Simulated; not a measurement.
**Molecular dynamics of HW8C8Cl**

input.yaml

```yaml
crystal:
  lattice:
    - [5.8034, 0.0, 0.0]
    - [-2.9017, 5.025892, 0.0]
    - [0.0, 0.0, 18.2429]
  atoms:
    - { symbol: W, position: [0.0, 0.0, 0.0548158] }
    - { symbol: C, position: [0.3333333, 0.1666667, 0.1323419] }
    - { symbol: W, position: [0.0, 0.0, 0.2098679] }
    - { symbol: C, position: [0.3333333, 0.1666667, 0.287394] }
    - { symbol: W, position: [0.0, 0.5, 0.0548158] }
    - { symbol: C, position: [0.3333333, 0.6666667, 0.1323419] }
    - { symbol: W, position: [0.0, 0.5, 0.2098679] }
    - { symbol: C, position: [0.3333333, 0.6666667, 0.287394] }
    - { symbol: W, position: [0.5, 0.0, 0.0548158] }
    - { symbol: C, position: [0.8333333, 0.1666667, 0.1323419] }
    - { symbol: W, position: [0.5, 0.0, 0.2098679] }
    - { symbol: C, position: [0.8333333, 0.1666667, 0.287394] }
    - { symbol: W, position: [0.5, 0.5, 0.0548158] }
    - { symbol: C, position: [0.8333333, 0.6666667, 0.1323419] }
    - { symbol: W, position: [0.5, 0.5, 0.2098679] }
    - { symbol: C, position: [0.8333333, 0.6666667, 0.287394] }
    - { symbol: Cl, position: [0.0129457, 0.0167526, 0.5576292] }
    - { symbol: H, position: [0.1755369, 0.2494718, 0.5822963] }
basis:
  ecutwfc: 500.0
kpoints:
  mp_grid: { grid: [3, 3, 1] }
hamiltonian:
  xc: r2scan
  dispersion: d3bj
  pseudopotentials: { kind: paw, paw: { folder: soft_1 } }
scf:
  occupations: { method: fermi_dirac, width: 0.15 }
  lower_state_search: "off"
md:
  timestep: 0.75
  n_steps: 190
  ensemble: nve
  initial_velocities: zero
  seed: 325169
  initial_site_velocities:
    - { site: 16, velocity: [0.0, 0.0, -0.007275] }
    - { site: 17, velocity: [0.0, 0.0, -0.007275] }
  constraints: [{ sites: [0, 4, 8, 12] }]
```

Run as:

```bash
$ dft run input.yaml --threads 4 --pin off --max-ram 10240MiB --backend cpu --events-out ev --progress --plain --runs-dir out
```

It starts from an unrelaxed structure (largest force component 5.68 eV/Å).

Output, in part (step lines):

```
md step     0: t =     0.00 fs  T =    55.3 K  F+E_penalty+E_count = -86282.57795712 eV  E_kin = 0.099993 eV  conserved = -86282.47796459 eV  (12 SCF iters)
[... lines left out ...]
```

The steps, from the saved trajectory:

```json
{"time (fs)": "0", "T (K)": "55", "potential energy less start (eV)": "0.000", "conserved less start (meV/atom)": "0.00"}
{"time (fs)": "4.5", "T (K)": "567", "potential energy less start (eV)": "-0.927", "conserved less start (meV/atom)": "-0.05"}
{"time (fs)": "9", "T (K)": "1746", "potential energy less start (eV)": "-3.065", "conserved less start (meV/atom)": "-0.31"}
{"time (fs)": "13.5", "T (K)": "2334", "potential energy less start (eV)": "-4.134", "conserved less start (meV/atom)": "-0.53"}
{"time (fs)": "18", "T (K)": "1417", "potential energy less start (eV)": "-2.470", "conserved less start (meV/atom)": "-0.29"}
{"time (fs)": "22.5", "T (K)": "216", "potential energy less start (eV)": "-0.289", "conserved less start (meV/atom)": "0.06"}
{"time (fs)": "27", "T (K)": "436", "potential energy less start (eV)": "-0.690", "conserved less start (meV/atom)": "-0.02"}
{"time (fs)": "31.5", "T (K)": "1696", "potential energy less start (eV)": "-2.976", "conserved less start (meV/atom)": "-0.39"}
{"time (fs)": "36", "T (K)": "2188", "potential energy less start (eV)": "-3.868", "conserved less start (meV/atom)": "-0.46"}
{"time (fs)": "40.5", "T (K)": "1439", "potential energy less start (eV)": "-2.509", "conserved less start (meV/atom)": "-0.22"}
{"time (fs)": "45", "T (K)": "499", "potential energy less start (eV)": "-0.805", "conserved less start (meV/atom)": "-0.06"}
{"time (fs)": "49.5", "T (K)": "243", "potential energy less start (eV)": "-0.341", "conserved less start (meV/atom)": "-0.02"}
{"time (fs)": "54", "T (K)": "878", "potential energy less start (eV)": "-1.490", "conserved less start (meV/atom)": "-0.11"}
{"time (fs)": "58.5", "T (K)": "1905", "potential energy less start (eV)": "-3.354", "conserved less start (meV/atom)": "-0.38"}
{"time (fs)": "63", "T (K)": "2053", "potential energy less start (eV)": "-3.624", "conserved less start (meV/atom)": "-0.47"}
{"time (fs)": "67.5", "T (K)": "1035", "potential energy less start (eV)": "-1.775", "conserved less start (meV/atom)": "-0.15"}
{"time (fs)": "72", "T (K)": "389", "potential energy less start (eV)": "-0.603", "conserved less start (meV/atom)": "0.03"}
{"time (fs)": "76.5", "T (K)": "1014", "potential energy less start (eV)": "-1.739", "conserved less start (meV/atom)": "-0.19"}
{"time (fs)": "81", "T (K)": "1834", "potential energy less start (eV)": "-3.226", "conserved less start (meV/atom)": "-0.43"}
{"time (fs)": "85.5", "T (K)": "1670", "potential energy less start (eV)": "-2.928", "conserved less start (meV/atom)": "-0.30"}
{"time (fs)": "90", "T (K)": "989", "potential energy less start (eV)": "-1.692", "conserved less start (meV/atom)": "-0.13"}
{"time (fs)": "94.5", "T (K)": "623", "potential energy less start (eV)": "-1.028", "conserved less start (meV/atom)": "-0.09"}
{"time (fs)": "99", "T (K)": "821", "potential energy less start (eV)": "-1.387", "conserved less start (meV/atom)": "-0.11"}
{"time (fs)": "103.5", "T (K)": "1428", "potential energy less start (eV)": "-2.489", "conserved less start (meV/atom)": "-0.24"}
{"time (fs)": "108", "T (K)": "1790", "potential energy less start (eV)": "-3.147", "conserved less start (meV/atom)": "-0.40"}
{"time (fs)": "112.5", "T (K)": "1293", "potential energy less start (eV)": "-2.244", "conserved less start (meV/atom)": "-0.26"}
{"time (fs)": "117", "T (K)": "673", "potential energy less start (eV)": "-1.118", "conserved less start (meV/atom)": "-0.03"}
{"time (fs)": "121.5", "T (K)": "1007", "potential energy less start (eV)": "-1.725", "conserved less start (meV/atom)": "-0.13"}
{"time (fs)": "126", "T (K)": "1804", "potential energy less start (eV)": "-3.173", "conserved less start (meV/atom)": "-0.40"}
{"time (fs)": "130.5", "T (K)": "1746", "potential energy less start (eV)": "-3.066", "conserved less start (meV/atom)": "-0.37"}
{"time (fs)": "135", "T (K)": "926", "potential energy less start (eV)": "-1.578", "conserved less start (meV/atom)": "-0.12"}
{"time (fs)": "139.5", "T (K)": "498", "potential energy less start (eV)": "-0.801", "conserved less start (meV/atom)": "-0.04"}
```

All steps were run. The conserved energy stayed within 0.54 meV per atom of its start (net change -0.089 meV per atom), so the integration is sound. A run of 0.14 ps of so small a system gives no equilibrium averages. Limits of this set-up: coarse k mesh, thin slab, slab without dipole correction, a typed lattice constant that wasn't relaxed here.

Mean squared displacements from the first frame to the last: W 0.00 Å², C 0.02 Å², Cl 1.20 Å², H 7.84 Å².

Last frame:

```xyz
18
Lattice="5.8034 0.0000 0.0000 -2.9017 5.0259 0.0000 0.0000 0.0000 18.2429" Properties=species:S:1:pos:R:3
W 0.000 0.000 1.000
C 1.451 0.837 2.222
W 0.000 0.000 3.871
C 1.452 0.838 5.227
W -1.451 2.513 1.000
C 0.000 3.351 2.221
W -1.451 2.513 3.871
C 0.000 3.350 5.225
W 2.902 0.000 1.000
C 4.353 0.837 2.222
W 2.902 0.000 3.871
C 4.352 0.838 5.227
W 1.451 2.513 1.000
C 2.902 3.351 2.221
W 1.451 2.513 3.871
C 2.902 3.349 5.225
Cl 0.037 0.102 9.078
H -0.077 0.635 7.918
```

The run took 46 min on 4 threads of Arm Neoverse V1 (shared host), peak memory 2.6 GiB.
